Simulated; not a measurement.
NbSb$_{2}$: molecular dynamics

Input:

```yaml
crystal:
  lattice:
    - [5.07933685, 1.80170363, 0.0]
    - [5.07933685, -1.80170363, 0.0]
    - [4.14255414, 0.0, -7.15491491]
  atoms:
    - { symbol: Sb, position: [0.142, 0.142, 0.973] }
    - { symbol: Sb, position: [0.858, 0.858, 0.027] }
    - { symbol: Nb, position: [0.843, 0.843, 0.696] }
    - { symbol: Nb, position: [0.157, 0.157, 0.304] }
    - { symbol: Sb, position: [0.596, 0.596, 0.607] }
    - { symbol: Sb, position: [0.404, 0.404, 0.393] }
kpoints:
  mp_grid: { grid: [4, 4, 2] }
magnetization:
  spin_polarized: false
scf:
  occupations: { method: gaussian, width: 0.1 }
hamiltonian:
  pseudopotentials: { kind: paw }
  xc: pbesol
basis:
  ecutwfc: 420
md:
  timestep: 3.0
  n_steps: 60
  ensemble: npt_langevin
  temperature: 600.0
  initial_velocities: maxwell_boltzmann
  seed: 323643
  pressure: 1.0
```

The command:

```bash
dft run input.yaml --threads 2 --pin off --max-ram 2560MiB --backend cpu --events-out ev --progress --plain --runs-dir out
```

The trajectory:

```tsv
t (fs)	ΔF (eV)	E_kin (eV)	T (K)	Δconserved (meV)	P (GPa)	V (Å³)	SCF
0.0	0.000	0.388	500	0.0	2.64	131.0	7
6.0	-0.006	0.491	633	-0.2	2.78	131.1	7
12.0	0.022	0.452	583	0.1	2.78	131.4	6
18.0	0.080	0.433	559	0.3	3.12	131.3	5
24.0	0.164	0.449	580	0.2	3.55	131.3	5
30.0	0.274	0.531	684	0.0	4.21	131.2	6
36.0	0.393	0.408	526	0.5	4.65	131.2	5
42.0	0.485	0.342	441	0.6	4.66	131.5	6
48.0	0.532	0.298	384	0.6	4.28	132.1	6
54.0	0.524	0.329	425	0.5	3.70	132.6	6
60.0	0.486	0.240	310	0.4	2.94	133.1	7
66.0	0.432	0.285	367	0.3	2.26	133.5	6
72.0	0.364	0.314	405	0.1	1.36	134.0	6
78.0	0.279	0.509	656	-0.5	0.39	134.7	6
84.0	0.218	0.497	641	-0.2	-0.58	135.3	6
90.0	0.191	0.596	768	-0.2	-1.09	135.7	7
96.0	0.185	0.445	573	0.2	-1.56	135.9	6
102.0	0.200	0.502	647	0.1	-1.84	136.2	6
108.0	0.226	0.471	607	0.2	-2.03	136.3	5
114.0	0.267	0.422	544	0.2	-2.08	136.2	5
120.0	0.317	0.323	417	0.4	-2.28	136.4	6
126.0	0.365	0.255	329	0.7	-2.40	136.6	5
132.0	0.404	0.235	303	0.7	-2.43	136.7	5
138.0	0.430	0.383	494	0.6	-2.31	136.9	4
144.0	0.461	0.481	620	0.6	-2.00	136.8	5
150.0	0.490	0.468	603	0.5	-1.74	136.6	6
156.0	0.516	0.393	507	0.5	-1.48	136.4	5
162.0	0.546	0.298	384	0.4	-1.16	136.1	4
168.0	0.559	0.154	199	0.7	-0.97	135.8	6
174.0	0.538	0.250	322	0.6	-0.77	135.6	6
180.0	0.487	0.324	418	0.6	-0.63	135.3	7
```

Langevin friction is the default, 0.01/fs; the temperature counts all 3N degrees of freedom, so it starts below the typed value.

Starting velocities (Å/ps):

```xyz
6
Lattice="5.079 1.802 0.000 5.079 -1.802 0.000 4.143 0.000 -7.155" Properties=species:S:1:pos:R:3:velocities:R:3 pbc="T T T" t=0
Sb    5.473    0.000   -6.962    2.166   -0.957    2.372
Sb    8.828    0.000   -0.193   -0.291    1.926   -3.224
Nb   11.447    0.000   -4.980   -1.773    1.114    3.123
Nb    2.854    0.000   -2.175    1.997   -3.015    0.981
Sb    8.569    0.000   -4.343   -2.677    0.233    0.319
Sb    5.732    0.000   -2.812    0.631    0.250   -2.599
```

Frame at 15.0 fs, forces in eV/Å:

```xyz
6
Lattice="5.085 1.804 0.000 5.085 -1.804 0.000 4.147 0.000 -7.162" Properties=species:S:1:pos:R:3:forces:R:3 pbc="T T T" t=15.0
Sb    5.532   -0.033   -6.929   -0.165    0.221    0.132
Sb    8.839    0.020   -0.233    0.042   -0.378    0.313
Nb   11.421    0.002   -4.925    0.803   -0.159   -0.452
Nb    2.885   -0.042   -2.171   -0.638    0.624   -0.604
Sb    8.544   -0.003   -4.353    0.211   -0.093   -0.357
Sb    5.747    0.015   -2.840   -0.252   -0.215    0.967
```

Frame at 33.0 fs, forces in eV/Å:

```xyz
6
Lattice="5.082 1.803 0.000 5.082 -1.803 0.000 4.145 0.000 -7.159" Properties=species:S:1:pos:R:3:forces:R:3 pbc="T T T" t=33.0
Sb    5.592   -0.085   -6.872   -0.607    0.514   -0.135
Sb    8.859    0.024   -0.266    0.467   -0.654    0.871
Nb   11.388   -0.012   -4.836    1.107   -0.118   -1.724
Nb    2.920   -0.059   -2.166   -1.317    0.811   -0.328
Sb    8.488   -0.016   -4.336    0.686   -0.105   -0.544
Sb    5.729    0.030   -2.858   -0.337   -0.449    1.860
```

Frame at 48.0 fs, forces in eV/Å:

```xyz
6
Lattice="5.094 1.807 0.000 5.094 -1.807 0.000 4.154 0.000 -7.175" Properties=species:S:1:pos:R:3:forces:R:3 pbc="T T T" t=48.0
Sb    5.632   -0.119   -6.849   -0.574    0.697   -0.247
Sb    8.906    0.051   -0.304    0.529   -0.940    1.176
Nb   11.427   -0.021   -4.792    0.772    0.024   -2.221
Nb    2.940   -0.060   -2.177   -1.766    0.991    0.035
Sb    8.475   -0.007   -4.334    1.080   -0.215   -0.647
Sb    5.705    0.040   -2.851   -0.040   -0.556    1.904
```

Frame at 66.0 fs, forces in eV/Å:

```xyz
6
Lattice="5.112 1.813 0.000 5.112 -1.813 0.000 4.169 0.000 -7.200" Properties=species:S:1:pos:R:3:forces:R:3 pbc="T T T" t=66.0
Sb    5.643   -0.116   -6.838   -0.248    0.647   -0.371
Sb    8.958    0.060   -0.324    0.212   -0.843    1.239
Nb   11.498   -0.027   -4.806    0.238    0.187   -1.539
Nb    2.937   -0.040   -2.181   -1.977    0.887    0.145
Sb    8.522    0.036   -4.349    0.902   -0.498   -0.439
Sb    5.657    0.034   -2.811    0.873   -0.381    0.965
```

Frame at 81.0 fs, forces in eV/Å:

```xyz
6
Lattice="5.131 1.820 0.000 5.131 -1.820 0.000 4.185 0.000 -7.228" Properties=species:S:1:pos:R:3:forces:R:3 pbc="T T T" t=81.0
Sb    5.658   -0.100   -6.847    0.080    0.474   -0.459
Sb    9.013    0.024   -0.309   -0.365   -0.321    0.888
Nb   11.578   -0.039   -4.850   -0.127    0.359   -0.743
Nb    2.899   -0.008   -2.189   -1.415    0.290    0.387
Sb    8.593    0.044   -4.357    0.562   -0.473   -0.239
Sb    5.647    0.039   -2.763    1.264   -0.329    0.166
```

Frame at 99.0 fs, forces in eV/Å:

```xyz
6
Lattice="5.144 1.825 0.000 5.144 -1.825 0.000 4.196 0.000 -7.246" Properties=species:S:1:pos:R:3:forces:R:3 pbc="T T T" t=99.0
Sb    5.685   -0.084   -6.850    0.048    0.161   -0.465
Sb    9.048   -0.039   -0.279   -0.609    0.205    0.708
Nb   11.654   -0.078   -4.897   -0.370    0.772    0.128
Nb    2.831    0.025   -2.161   -0.491   -0.386    0.044
Sb    8.672    0.054   -4.339    0.120   -0.544   -0.064
Sb    5.644    0.018   -2.708    1.301   -0.208   -0.350
```

Frame at 114.0 fs, forces in eV/Å:

```xyz
6
Lattice="5.146 1.826 0.000 5.146 -1.826 0.000 4.197 0.000 -7.249" Properties=species:S:1:pos:R:3:forces:R:3 pbc="T T T" t=114.0
Sb    5.721   -0.092   -6.843   -0.142    0.037   -0.436
Sb    9.075   -0.083   -0.250   -0.762    0.440    0.573
Nb   11.660   -0.109   -4.903    0.021    0.866    0.538
Nb    2.777    0.051   -2.146    0.262   -0.960   -0.138
Sb    8.730    0.027   -4.328   -0.475   -0.346    0.025
Sb    5.647   -0.016   -2.658    1.096   -0.038   -0.562
```

Frame at 132.0 fs, forces in eV/Å:

```xyz
6
Lattice="5.152 1.828 0.000 5.152 -1.828 0.000 4.202 0.000 -7.258" Properties=species:S:1:pos:R:3:forces:R:3 pbc="T T T" t=132.0
Sb    5.764   -0.094   -6.831   -0.296   -0.003   -0.403
Sb    9.102   -0.124   -0.217   -0.806    0.608    0.462
Nb   11.699   -0.112   -4.895   -0.004    0.721    0.712
Nb    2.735    0.076   -2.144    0.781   -1.422   -0.021
Sb    8.765   -0.006   -4.318   -0.613   -0.119    0.027
Sb    5.649   -0.050   -2.604    0.938    0.214   -0.777
```

Frame at 147.0 fs, forces in eV/Å:

```xyz
6
Lattice="5.153 1.828 0.000 5.153 -1.828 0.000 4.202 0.000 -7.258" Properties=species:S:1:pos:R:3:forces:R:3 pbc="T T T" t=147.0
Sb    5.814   -0.088   -6.809   -0.481   -0.170   -0.360
Sb    9.124   -0.158   -0.180   -0.705    0.699    0.350
Nb   11.728   -0.125   -4.860   -0.330    0.759    0.633
Nb    2.736    0.070   -2.144    0.844   -1.606    0.347
Sb    8.749   -0.035   -4.291   -0.227   -0.030   -0.062
Sb    5.655   -0.082   -2.555    0.898    0.347   -0.908
```

Frame at 165.0 fs, forces in eV/Å:

```xyz
6
Lattice="5.143 1.824 0.000 5.143 -1.824 0.000 4.194 0.000 -7.245" Properties=species:S:1:pos:R:3:forces:R:3 pbc="T T T" t=165.0
Sb    5.831   -0.078   -6.772   -0.519   -0.218   -0.109
Sb    9.113   -0.179   -0.125   -0.604    0.791    0.220
Nb   11.744   -0.108   -4.780   -0.913    0.492    0.116
Nb    2.732    0.069   -2.140    0.801   -1.761    0.985
Sb    8.718   -0.066   -4.242    0.265    0.230   -0.245
Sb    5.636   -0.100   -2.492    0.970    0.465   -0.968
```

Frame at 180.0 fs, forces in eV/Å:

```xyz
6
Lattice="5.135 1.822 0.000 5.135 -1.822 0.000 4.188 0.000 -7.234" Properties=species:S:1:pos:R:3:forces:R:3 pbc="T T T" t=180.0
Sb    5.814   -0.074   -6.767   -0.585   -0.106    0.248
Sb    9.078   -0.152   -0.101   -0.506    0.674    0.195
Nb   11.720   -0.079   -4.741   -0.951    0.083   -0.067
Nb    2.730    0.048   -2.112    0.804   -1.582    0.944
Sb    8.702   -0.090   -4.207    0.275    0.479   -0.306
Sb    5.629   -0.100   -2.452    0.963    0.453   -1.014
```

Over 180 fs the atoms moved 0.32 Å in the root mean square, Sb1 the most (0.40 Å); the mean temperature of the second half was 469 K.

Caveats: no moments, though an odd count or open d shells may carry them; the k mesh is coarse if the cell is a metal; a short run, far from equilibrium.

Time: 190 s of wall time on 2 CPU thread(s) of a shared host, from atoms.
